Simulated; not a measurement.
# LaSnRh: elastic constants, part 2 of 3

The task, for LaSnRh: relax the cell, tighten the relaxation for response calculations and get the elastic tensor.

DFT PBEsol, scalar-relativistic, plane waves, PAW. Earlier steps stand in the parts before.

## Step 4: Tight relaxation for the response runs, with the smearing for a metal

Response runs need a geometry at rest under their own mesh and occupations; hence this stricter relaxation.

The input, input.yaml:

```yaml
crystal:
  lattice:
    - [7.411139984, 0.0, 0.0]
    - [-3.705569992, 6.4182354972, 0.0]
    - [0.0, 0.0, 4.2125679817]
  atoms:
    - { symbol: La, position: [0.0, 0.58276403, 0.0] }
    - { symbol: La, position: [0.41723597, 0.41723597, 0.0] }
    - { symbol: La, position: [0.58276403, 0.0, 0.0] }
    - { symbol: Sn, position: [0.7543683809, 0.7543683809, 0.5] }
    - { symbol: Sn, position: [0.0, 0.2456316191, 0.5] }
    - { symbol: Sn, position: [0.2456316191, 0.0, 0.5] }
    - { symbol: Rh, position: [0.3333333333, 0.6666666667, 0.5] }
    - { symbol: Rh, position: [0.6666666667, 0.3333333333, 0.5] }
    - { symbol: Rh, position: [0.0, 0.0, 0.0] }
basis:
  ecutwfc: 420
kpoints:
  mp_grid: { grid: [6, 6, 8] }
hamiltonian:
  xc: pbesol
scf:
  occupations: { method: fermi_dirac, width: 0.15 }
output:
  forces: true
  stress: true
  eigenvalues: true
relax:
  adjacent_minimum: "off"
  f_tol: 0.001
  max_steps: 60
  cell: { stress_tol: 0.01 }
```

Command:

```console
dft run input.yaml --threads 4 --pin off --max-ram 10240MiB --backend cpu --events-out ev --progress --plain --runs-dir out
```

Standard output:

```text
Warning: RAYON_NUM_THREADS=4 ignored (pool sized by the plan → 4); use --threads N
band count auto-derived: 78 (N_el = 126.0; filled up to band 63; 76 by the electrons, moments and atoms)
Engine: dft, aarch64-unknown-linux-gnu
Pseudopotentials: kind: paw
Pseudopotential: La, paw, valence charge 11, recommended cutoff 420 eV (normal), La.paw
Pseudopotential: Sn, paw, valence charge 14, recommended cutoff 420 eV (normal), Sn.paw
Pseudopotential: Rh, paw, valence charge 17, recommended cutoff 420 eV (normal), Rh.paw
Functional definition: PBEsol
  exchange = pbesol_x
  correlation = pbesol_c
Crystal: 9 atoms, lattice volume = 200.377 Å³
Basis set: ecut = 420 eV, 3939 PW (Γ), exchange–correlation on 100×100×60 points (8 copies of the dense FFT grid, shifted against one another)
Bands: 78, of which v1, the nominal top of the filled ones, is band 63 counted from 1 (62 counted from 0)
Symmetry: 12 space group operations
Space group: P-62m (ITA 189), of the structure as read, at distance tolerance 5.9e-5 Å
k-points: 35 of 288 (time reversal used)
Non-local potential: La, projectors of the file, l = 0: 3, l = 1: 2, l = 2: 2, l = 3: 3
Non-local potential: Sn, projectors of the file, l = 0: 2, l = 1: 2, l = 2: 2, l = 3: 2
Non-local potential: Rh, projectors of the file, l = 0: 3, l = 1: 2, l = 2: 2, l = 3: 1
PAW form: soft (Blöchl's): semilocal exchange-correlation on the pseudo side does not see the compensation charge
PAW frozen core: La, regenerated for the run's functional, and the local potential with it (the file was generated under x = pbe(κ = 0.804, μ = 0.2195149727645171), c = pbe(β = 0.06672455060314922))
PAW frozen core: Sn, regenerated for the run's functional, and the local potential with it (the file was generated under x = pbe(κ = 0.804, μ = 0.2195149727645171), c = pbe(β = 0.06672455060314922))
PAW frozen core: Rh, regenerated for the run's functional, and the local potential with it (the file was generated under x = pbe(κ = 0.804, μ = 0.2195149727645171), c = pbe(β = 0.06672455060314922))
PAW one-centre angular grid: La, 590 points (default); XC on 64 Gauss nodes
PAW one-centre angular grid: Sn, 590 points (default); XC on 64 Gauss nodes
PAW one-centre angular grid: Rh, 590 points (default); XC on 64 Gauss nodes
Initial density: superposition of atomic densities (neutral atoms: chi_scale 0, normalization atom), corrected by the library's trained network
Initial wavefunctions: pseudopotential atomic-orbital guess
Functional: x = pbesol(κ = 0.804, μ = 0.12345679012345678), c = pbesol(β = 0.046)
SCF iter   1: F=—  HF=-55357.646725 eV  |F-HF|=—  |Δ(HF+E_count)|=         —  Δρ=9.08e-3  dr2=2.89e-1  ethr=1.77e-3  ⟨swp⟩=6.9  Hψ=10919  notcnv=0
preconditioner: auto → Kerker (q_TF=auto, 2.525 Å⁻¹)  [metal: Δε(μ)=0.021 eV  Ē_g=12.899 eV  σ=0.150 eV  W_gap=0.04  n_scr=56 (ndim 8)  ℏωp=25.7 eV  f_vac=0.000  D(μ)=5.56/eV (n_scr^D=32)]
SCF iter   2: F=—  HF=-55357.617752 eV  |F-HF|=—  |Δ(HF+E_count)|=   2.90e-2  Δρ=3.72e-3  dr2=6.72e-2  ethr=2.29e-4  ⟨swp⟩=2.0  Hψ=3516  notcnv=0
SCF iter   3: F=—  HF=-55357.610428 eV  |F-HF|=—  |Δ(HF+E_count)|=   7.32e-3  Δρ=8.85e-4  dr2=6.09e-3  ethr=5.33e-5  ⟨swp⟩=2.0  Hψ=3791  notcnv=0
SCF iter   4: F=—  HF=-55357.609505 eV  |F-HF|=—  |Δ(HF+E_count)|=   9.23e-4  Δρ=5.82e-4  dr2=1.26e-3  ethr=4.83e-6  ⟨swp⟩=2.0  Hψ=4143  notcnv=0
SCF iter   5: F=—  HF=-55357.609348 eV  |F-HF|=—  |Δ(HF+E_count)|=   1.57e-4  Δρ=1.14e-4  dr2=4.60e-5  ethr=9.98e-7  ⟨swp⟩=2.1  Hψ=4356  notcnv=0
SCF iter   6: F=—  HF=-55357.609251 eV  |F-HF|=—  |Δ(HF+E_count)|=   9.75e-5  Δρ=4.56e-5  dr2=5.91e-6  ethr=3.65e-8  ⟨swp⟩=2.0  Hψ=4134  notcnv=0
SCF iter   7: F=—  HF=-55357.609250 eV  |F-HF|=—  |Δ(HF+E_count)|=   9.06e-7  Δρ=8.49e-6  dr2=2.59e-7  ethr=4.69e-9  ⟨swp⟩=2.0  Hψ=3565  notcnv=0
SCF iter   8: F=-55357.609250 eV  HF=-55357.609250 eV  |F-HF|=6.67e-9  |Δ(HF+E_count)|=   5.59e-8  Δρ=2.00e-6  dr2=1.36e-8  ethr=7.94e-11  ⟨swp⟩=11.5  Hψ=14950  notcnv=0
SCF 1 converged in 8 iterations: F = -55357.609250 eV  dr2 = 1.36e-8
relax step   1: F+E_penalty+E_count = -55357.60925000 eV  Δ(F+E_penalty+E_count) = +0.000e0 eV  max|allowed force component| = 3.980e-2 eV/Å  Δτ_max = 0.0000 Å  P = +0.129 GPa  Ω = 200.377 Å³  (8 SCF iters, dr2 threshold 1.00e-7 eV, accepted)
Crystal: 9 atoms, lattice volume = 201.002 Å³
Basis set: ecut = 420 eV, 3901 PW (Γ), exchange–correlation on 100×100×60 points (8 copies of the dense FFT grid, shifted against one another)
Initial density: handed on by an earlier stage of this run
Initial wavefunctions: those handed on with the density
iter 1 solved again at ethr=3.10e-6 eV; its pass at ethr=3.10e-3 eV (dr2=3.90e-3 eV) is discarded
SCF iter   1: F=—  HF=-55357.610308 eV  |F-HF|=—  |Δ(HF+E_count)|=         —  Δρ=1.12e-3  dr2=4.12e-3  ethr=3.10e-6  ⟨swp⟩=2.5  Hψ=16908  notcnv=0
preconditioner: auto → Kerker (q_TF=auto, 2.524 Å⁻¹)  [metal: Δε(μ)=0.007 eV  Ē_g=12.883 eV  σ=0.150 eV  W_gap=0.01  n_scr=56 (ndim 8)  ℏωp=25.7 eV  f_vac=0.000  D(μ)=5.72/eV (n_scr^D=44)]
SCF iter   2: F=—  HF=-55357.609802 eV  |F-HF|=—  |Δ(HF+E_count)|=   5.06e-4  Δρ=5.99e-4  dr2=1.33e-3  ethr=3.10e-6  ⟨swp⟩=1.1  Hψ=2734  notcnv=0
SCF iter   3: F=—  HF=-55357.609582 eV  |F-HF|=—  |Δ(HF+E_count)|=   2.20e-4  Δρ=1.35e-4  dr2=6.93e-5  ethr=1.05e-6  ⟨swp⟩=2.0  Hψ=3428  notcnv=0
SCF iter   4: F=—  HF=-55357.609490 eV  |F-HF|=—  |Δ(HF+E_count)|=   9.23e-5  Δρ=7.87e-5  dr2=1.93e-5  ethr=5.50e-8  ⟨swp⟩=2.5  Hψ=4159  notcnv=0
SCF iter   5: F=—  HF=-55357.609487 eV  |F-HF|=—  |Δ(HF+E_count)|=   2.10e-6  Δρ=1.67e-5  dr2=7.14e-7  ethr=1.53e-8  ⟨swp⟩=2.0  Hψ=4864  notcnv=0
SCF iter   6: F=-55357.609487 eV  HF=-55357.609487 eV  |F-HF|=4.62e-8  |Δ(HF+E_count)|=   9.95e-8  Δρ=4.53e-6  dr2=5.91e-8  ethr=1.49e-10  ⟨swp⟩=12.0  Hψ=15866  notcnv=0
SCF 2 converged in 6 iterations: F = -55357.609487 eV  dr2 = 5.91e-8
relax step   2: F+E_penalty+E_count = -55357.60948731 eV  Δ(F+E_penalty+E_count) = -2.373e-4 eV  max|allowed force component| = 7.746e-2 eV/Å  Δτ_max = 0.0135 Å  P = -0.141 GPa  Ω = 201.002 Å³  energy of the carried Pulay correction = -1.557e-4 eV  (6 SCF iters, dr2 threshold 1.88e-7 eV, accepted)
Crystal: 9 atoms, lattice volume = 200.696 Å³
Basis set: ecut = 420 eV, 3903 PW (Γ), exchange–correlation on 100×100×60 points (8 copies of the dense FFT grid, shifted against one another)
iter 1 solved again at ethr=4.76e-7 eV; its pass at ethr=3.10e-3 eV (dr2=5.99e-4 eV) is discarded
SCF iter   1: F=—  HF=-55357.611025 eV  |F-HF|=—  |Δ(HF+E_count)|=         —  Δρ=4.76e-4  dr2=4.78e-4  ethr=4.76e-7  ⟨swp⟩=3.1  Hψ=15122  notcnv=0
preconditioner: auto → Kerker (q_TF=auto, 2.525 Å⁻¹)  [metal: Δε(μ)=0.012 eV  Ē_g=12.888 eV  σ=0.150 eV  W_gap=0.02  n_scr=56 (ndim 8)  ℏωp=25.7 eV  f_vac=0.000  D(μ)=5.70/eV (n_scr^D=44)]
SCF iter   2: F=—  HF=-55357.610959 eV  |F-HF|=—  |Δ(HF+E_count)|=   6.69e-5  Δρ=2.46e-4  dr2=1.22e-4  ethr=3.79e-7  ⟨swp⟩=1.2  Hψ=2743  notcnv=0
SCF iter   3: F=—  HF=-55357.610843 eV  |F-HF|=—  |Δ(HF+E_count)|=   1.15e-4  Δρ=4.72e-5  dr2=6.82e-6  ethr=9.71e-8  ⟨swp⟩=2.0  Hψ=3529  notcnv=0
SCF iter   4: F=—  HF=-55357.610842 eV  |F-HF|=—  |Δ(HF+E_count)|=   1.42e-6  Δρ=1.31e-5  dr2=5.27e-7  ethr=5.41e-9  ⟨swp⟩=2.1  Hψ=4876  notcnv=0
iter 5 did not close the SCF: its close was put off for the readings that it lacked (scf_convergence_deferred on its scf_iter line)
SCF iter   5: F=-55357.610842 eV  HF=-55357.610842 eV  |F-HF|=3.39e-8  |Δ(HF+E_count)|=   6.07e-8  Δρ=4.02e-6  dr2=4.76e-8  ethr=4.18e-10  ⟨swp⟩=2.0  Hψ=4950  notcnv=0
SCF iter   6: F=-55357.610842 eV  HF=-55357.610842 eV  |F-HF|=2.89e-9  |Δ(HF+E_count)|=   9.44e-9  Δρ=1.10e-6  dr2=3.82e-9  ethr=3.78e-11  ⟨swp⟩=7.7  Hψ=12617  notcnv=0
SCF 3 converged in 6 iterations: F = -55357.610842 eV  dr2 = 3.82e-9
relax step   3: F+E_penalty+E_count = -55357.61084190 eV  Δ(F+E_penalty+E_count) = -1.355e-3 eV  max|allowed force component| = 1.032e-2 eV/Å  Δτ_max = 0.0077 Å  P = +0.006 GPa  Ω = 200.696 Å³  energy of the carried Pulay correction = -7.951e-5 eV  (6 SCF iters, dr2 threshold 3.75e-7 eV, accepted)
[... 11 lines left out ...]
relax step   4: F+E_penalty+E_count = -55357.61087119 eV  Δ(F+E_penalty+E_count) = -2.929e-5 eV  max|allowed force component| = 3.546e-3 eV/Å  Δτ_max = 0.0024 Å  P = -0.002 GPa  Ω = 200.698 Å³  energy of the carried Pulay correction = -8.001e-5 eV  (6 SCF iters, dr2 threshold 6.66e-9 eV, accepted)
[... 11 lines left out ...]
relax step   5: F+E_penalty+E_count = -55357.61087725 eV  Δ(F+E_penalty+E_count) = -6.067e-6 eV  max|allowed force component| = 5.785e-4 eV/Å  Δτ_max = 0.0004 Å  P = +0.001 GPa  Ω = 200.699 Å³  energy of the carried Pulay correction = -8.024e-5 eV  (6 SCF iters, dr2 threshold 8.19e-10 eV, accepted)
Initial wavefunctions: pseudopotential atomic-orbital guess (no wavefunctions were taken with the density)
iter 1 solved again at ethr=4.28e-7 eV; its pass at ethr=3.10e-3 eV (dr2=5.39e-4 eV) is discarded
SCF iter   1: F=—  HF=-55357.611037 eV  |F-HF|=—  |Δ(HF+E_count)|=         —  Δρ=5.79e-5  dr2=1.48e-7  ethr=4.28e-7  ⟨swp⟩=4.0  Hψ=21052  notcnv=0
eigensolver tolerance schedule: the retry pair's looser diagonalisation over-reported the residual by 3639.70 of it (diagonalisation noise at 1.01 of the residual, at the tolerance the schedule requests for it); recorded, not acted on — ethr = c·dr2/N_el stays at c = 1.0e-1
SCF iter   2: F=—  HF=-55357.610955 eV  |F-HF|=—  |Δ(HF+E_count)|=   8.16e-5  Δρ=2.94e-5  dr2=3.76e-8  ethr=1.17e-10  ⟨swp⟩=3.1  Hψ=6994  notcnv=0
SCF iter   3: F=—  HF=-55357.610956 eV  |F-HF|=—  |Δ(HF+E_count)|=   1.20e-6  Δρ=7.57e-7  dr2=4.82e-10  ethr=2.99e-11  ⟨swp⟩=1.0  Hψ=2730  notcnv=0
SCF iter   4: F=—  HF=-55357.610956 eV  |F-HF|=—  |Δ(HF+E_count)|=  3.20e-10  Δρ=2.42e-7  dr2=5.18e-11  ethr=1.00e-12  ⟨swp⟩=2.1  Hψ=4426  notcnv=0
iter 5 did not close the SCF: its close was put off for the readings that it lacked (scf_convergence_deferred on its scf_iter line)
SCF iter   5: F=-55357.610956 eV  HF=-55357.610956 eV  |F-HF|=7.28e-12  |Δ(HF+E_count)|=  1.46e-11  Δρ=2.51e-8  dr2=1.30e-12  ethr=1.00e-12  ⟨swp⟩=1.0  Hψ=2730  notcnv=0
iter 6 did not close the SCF: its close was put off for the readings that it lacked (scf_convergence_deferred on its scf_iter line)
SCF iter   6: F=-55357.610956 eV  HF=-55357.610956 eV  |F-HF|=7.28e-12  |Δ(HF+E_count)|=  1.46e-11  Δρ=8.17e-9  dr2=2.43e-13  ethr=1.00e-12  ⟨swp⟩=1.0  Hψ=2730  notcnv=0
iter 7 did not close the SCF: its close was put off for the readings that it lacked (scf_convergence_deferred on its scf_iter line)
SCF iter   7: F=-55357.610956 eV  HF=-55357.610956 eV  |F-HF|=0.00e0  |Δ(HF+E_count)|=    0.00e0  Δρ=2.42e-9  dr2=1.94e-14  ethr=1.00e-12  ⟨swp⟩=1.0  Hψ=2730  notcnv=0
iter 8 did not close the SCF: its close was put off for the readings that it lacked (scf_convergence_deferred on its scf_iter line)
SCF iter   8: F=-55357.610956 eV  HF=-55357.610956 eV  |F-HF|=7.28e-12  |Δ(HF+E_count)|=  7.28e-12  Δρ=8.52e-10  dr2=1.65e-15  ethr=1.00e-12  ⟨swp⟩=1.0  Hψ=2730  notcnv=0
SCF iter   9: F=-55357.610956 eV  HF=-55357.610956 eV  |F-HF|=0.00e0  |Δ(HF+E_count)|=    0.00e0  Δρ=3.03e-10  dr2=3.84e-16  ethr=1.00e-12  ⟨swp⟩=8.1  Hψ=12456  notcnv=0
SCF 6 converged in 9 iterations: F = -55357.610956 eV  dr2 = 3.84e-16
relax step   6: F+E_penalty+E_count = -55357.61095628 eV  Δ(F+E_penalty+E_count) = -7.903e-5 eV  max|allowed force component| = 5.441e-4 eV/Å  Δτ_max = 0.0000 Å  P = +0.001 GPa  Ω = 200.699 Å³  stress off target by 3.89e-3 GPa  SCF on the basis re-selected at this cell (its energy is not comparable with the rows above)  (9 SCF iters)
basis re-selected at this cell: Δ(F+E_penalty+E_count) = -7.903e-5 eV, ΔP = +0.000 GPa vs the last step (what re-selecting the basis moved, of the pressure what is left beyond the Pulay correction that the steps carried, after the strain that the cell walked since its last selection, with what the two solves' SCF thresholds leave and, on support functions, any second-order correction that the steps lacked; it is no measure of the basis error at this ecutwfc). This SCF's stress stands 3.89e-3 GPa from its target on what of the cell is left free (relax.cell.stress_tol is 1.00e-2 GPa) and its largest allowed force component is 5.44e-4 eV/Å (relax.f_tol is 1.00e-3 eV/Å): within both
SCF converged after 9 iterations
Free energy (F): -55357.610956 eV
Harris-Foulkes:  -55357.610956 eV  (|F-HF|=0.00e0)
Internal energy: -55357.200476 eV  (E = F + TS)
E sigma→0 (E₀):  -55357.405716 eV
Entropy (-TS):   -0.410481 eV (-45.609 meV/atom)
Fermi energy:    14.996882 eV
--- Per-component energies (eV) ---
  E_band       = -642.487810
  E_kinetic    = 2878.383125
  E_local      = -9966.883350  (includes V_loc(G=0)·N_el)
  E_nonlocal   = 1280.588967
  E_hartree    = 4416.931199
  E_xc         = -2219.475072
  E_vxc        = -1573.582959  (∫ρ·V_xc dr)
  E_paw        = -38766.313735  (= ΣΔE_a)
  E_vpaw       = -2094.858515  (= ΣTr[D̂ρ^β])
  E_aug_tail   = 0.002525  (compensation charges beyond the density's cutoff)
  E_ewald      = -12982.625781
  E_core_change = 2.191647  (= ΣΔE_core)
  E_smearing   = -0.410481  (= −TS)
  E_closure    = 0.000000  (closes the sum)
  Σ components = -55357.610956   (vs F -55357.610956, Δ=0.00e0)
--- Forces (eV/Å), atoms counted from 1 ---
  atom   1  La    -0.00004777     0.00008274     0.00000000
  atom   2  La    -0.00004777    -0.00008274     0.00000000
  atom   3  La     0.00009554     0.00000000     0.00000000
  atom   4  Sn     0.00027207     0.00047123     0.00000000
  atom   5  Sn     0.00027207    -0.00047123    -0.00000000
  atom   6  Sn    -0.00054413     0.00000000    -0.00000000
  atom   7  Rh    -0.00000000     0.00000000     0.00000000
  atom   8  Rh    -0.00000000    -0.00000000     0.00000000
  atom   9  Rh     0.00000000    -0.00000000    -0.00000000
  max |Σ_I F_I| component: 1.91e-17 eV/Å
--- Stress (GPa, compression-positive) ---
        0.003211       0.000000       0.000000
       -0.000000       0.003211       0.000000
        0.000000       0.000000      -0.003894
  P = ⅓ Tr σ = 0.0008 GPa (0.008 kbar)
--- Band table (eV; the first three rows and the last of 35) ---
  k-point 0: bands = ["-62.9309", "-62.7481", "-62.7480", "-30.9969", "-30.8235", "-30.8235", "-30.7378", "-30.7375", "-30.6923", "-30.6923", "-30.6909", "-30.6909", "-17.1040", "-17.0226", "-17.0226", "-5.9802", "-5.9536", "-5.9536", "-5.9295", "-5.9034", "-5.9034", "-5.8857", "-5.8617", "-5.8617", "-5.8561", "-5.8561", "-5.8422", "-5.8238", "-5.8238", "-5.8084", "-1.4222", "-1.2118", "-1.2118", "-0.8230", "-0.7845", "-0.6919", "-0.6919", "-0.6057", "-0.6057", "5.5024", "8.3047", "8.3047", "10.3695", "11.6111", "11.7375", "11.7375", "11.7595", "11.7595", "12.3452", "12.3452", "12.6244", "12.6686", "12.7279", "12.7279", "13.2888", "13.2888", "13.3507", "13.3507", "13.4906", "13.4906", "13.7911", "14.9198", "15.7887", "15.9588", "15.9588", "16.2549", "16.6609", "16.6609", "17.1267", "17.1267", "17.1742", "17.2961", "17.3132", "17.3132", "17.3355", "17.4475", "17.6896", "17.6896"]
  k-point 1: bands = ["-62.9309", "-62.7481", "-62.7480", "-30.9972", "-30.8235", "-30.8235", "-30.7382", "-30.7378", "-30.6923", "-30.6923", "-30.6909", "-30.6909", "-17.1000", "-17.0205", "-17.0205", "-5.9784", "-5.9532", "-5.9532", "-5.9334", "-5.9015", "-5.9015", "-5.8829", "-5.8632", "-5.8632", "-5.8575", "-5.8575", "-5.8441", "-5.8214", "-5.8214", "-5.8081", "-1.4024", "-1.1987", "-1.1987", "-0.8649", "-0.8104", "-0.7405", "-0.7405", "-0.6030", "-0.6030", "5.6690", "8.2323", "8.2323", "10.5174", "11.4476", "11.4476", "11.7091", "12.1680", "12.1680", "12.4510", "12.4510", "12.6156", "12.6519", "12.8239", "12.8239", "13.1633", "13.1633", "13.3391", "13.3632", "13.3632", "13.5792", "13.5792", "14.3015", "15.8027", "15.8027", "16.3042", "16.3509", "16.5680", "16.5680", "16.7638", "17.1905", "17.1905", "17.3632", "17.3675", "17.4030", "17.4030", "17.5497", "17.6699", "17.6818"]
  k-point 2: bands = ["-62.9309", "-62.7480", "-62.7480", "-30.9980", "-30.8234", "-30.8234", "-30.7392", "-30.7387", "-30.6921", "-30.6921", "-30.6908", "-30.6908", "-17.0901", "-17.0153", "-17.0153", "-5.9740", "-5.9522", "-5.9522", "-5.9427", "-5.8966", "-5.8966", "-5.8761", "-5.8667", "-5.8667", "-5.8613", "-5.8613", "-5.8485", "-5.8157", "-5.8157", "-5.8074", "-1.3541", "-1.1673", "-1.1673", "-1.0434", "-0.8542", "-0.8542", "-0.7863", "-0.5966", "-0.5966", "6.1102", "8.0548", "8.0548", "10.8906", "11.4186", "11.4186", "11.6988", "12.3530", "12.3530", "12.3530", "12.5068", "12.6616", "12.6616", "12.8283", "12.8283", "13.0666", "13.1424", "13.1424", "13.5453", "13.5552", "13.5552", "13.7759", "13.7759", "15.4249", "15.4249", "15.7584", "16.7035", "16.7035", "16.8240", "16.8522", "17.1338", "17.1338", "17.3550", "17.5334", "17.5422", "17.5422", "17.6097", "17.6445", "17.6721"]
  k-point 34: bands = ["-62.9309", "-62.7480", "-62.7480", "-30.9991", "-30.8233", "-30.8233", "-30.7403", "-30.7403", "-30.6919", "-30.6912", "-30.6912", "-30.6905", "-17.0419", "-17.0419", "-17.0089", "-5.9771", "-5.9536", "-5.9536", "-5.9503", "-5.9034", "-5.9034", "-5.8652", "-5.8620", "-5.8620", "-5.8597", "-5.8597", "-5.8516", "-5.8080", "-5.8080", "-5.8021", "-1.1416", "-1.1416", "-1.1243", "-1.1243", "-1.0497", "-1.0180", "-0.7471", "-0.7471", "-0.7071", "6.5660", "8.0938", "8.0938", "11.3016", "11.3016", "11.3560", "11.7578", "11.7578", "11.8235", "12.7140", "12.8895", "12.9033", "12.9033", "13.0118", "13.0118", "13.0499", "13.1539", "13.1980", "13.1980", "13.8715", "13.8715", "14.1817", "14.1817", "14.4430", "15.0247", "15.2884", "15.2884", "16.2685", "16.2685", "16.8596", "16.8651", "17.4115", "17.4115", "17.5644", "17.5644", "17.5663", "17.6589", "17.6589", "17.7418"]
--- Relaxed structure (5 steps of the walk, 5 accepted, 1 SCFs on fresh bases) ---
  F+E_penalty+E_count = -55357.61095628 eV   max|allowed force component| = 5.441e-4 eV/Å   (the final SCF, on the basis selected at the relaxed cell)
  cell:  # Å, volume = 200.6989 Å³
    - [7.4320479803370585, 0.0, 0.0]
    - [-3.7160239901685292, 6.436342353116722, 0.0]
    - [0.0, 0.0, 4.195630714371949]
  atoms:
    - { symbol: La, position: [0.0, 0.5833691456014201, 0.0] }
    - { symbol: La, position: [0.4166308543985799, 0.4166308543985799, 0.0] }
    - { symbol: La, position: [0.5833691456014201, 8.258568818031103e-20, 0.0] }
    - { symbol: Sn, position: [0.7537017856770378, 0.7537017856770378, 0.5] }
    - { symbol: Sn, position: [-1.3877787807814457e-17, 0.24629821432296198, 0.5] }
    - { symbol: Sn, position: [0.246298214322962, 8.258568818031102e-20, 0.5] }
    - { symbol: Rh, position: [0.3333333333333333, 0.6666666666666667, 0.5] }
    - { symbol: Rh, position: [0.6666666666666666, 0.3333333333333333, 0.5] }
    - { symbol: Rh, position: [1.7316952424036093e-20, 8.258568818031102e-20, 0.0] }
```

Run time: 2.1 min. Hardware: 4 threads of Arm Neoverse V2, shared host; peak memory 0.91 GiB.

Relaxation path:

```
step  E - E(step 1) (eV/cell)  largest force component (eV/Å)  pressure (GPa)  volume (Å³)
   1                   0.0000                          0.0398            0.13       200.38
   2                  -0.0002                          0.0775           -0.14       201.00
   3                  -0.0016                          0.0103            0.01       200.70
   4                  -0.0016                          0.0035            0.00       200.70
   5                  -0.0016                          0.0006            0.00       200.70
   6                  -0.0017                          0.0005            0.00       200.70
```

Step 1 is the start. Step 6 repeats the geometry before it on a plane-wave basis chosen anew for that cell, so its energy need not be comparable with the rows above.

|  | before | after | change |
| --- | --- | --- | --- |
| a (Å) | 7.411 | 7.432 | +0.3 % |
| b (Å) | 7.411 | 7.432 | +0.3 % |
| c (Å) | 4.213 | 4.196 | -0.4 % |
| volume (Å³/atom) | 22.26 | 22.30 | +0.2 % |
| shortest distance (Å) | 2.784 | 2.784 | 0.0 % |
| space group (0.01 Å) | P-62m | P-62m | same |

The run keeps the 12 symmetry operations of the start, so it could not have lowered the symmetry.

(Continued in part 3 of 3.)
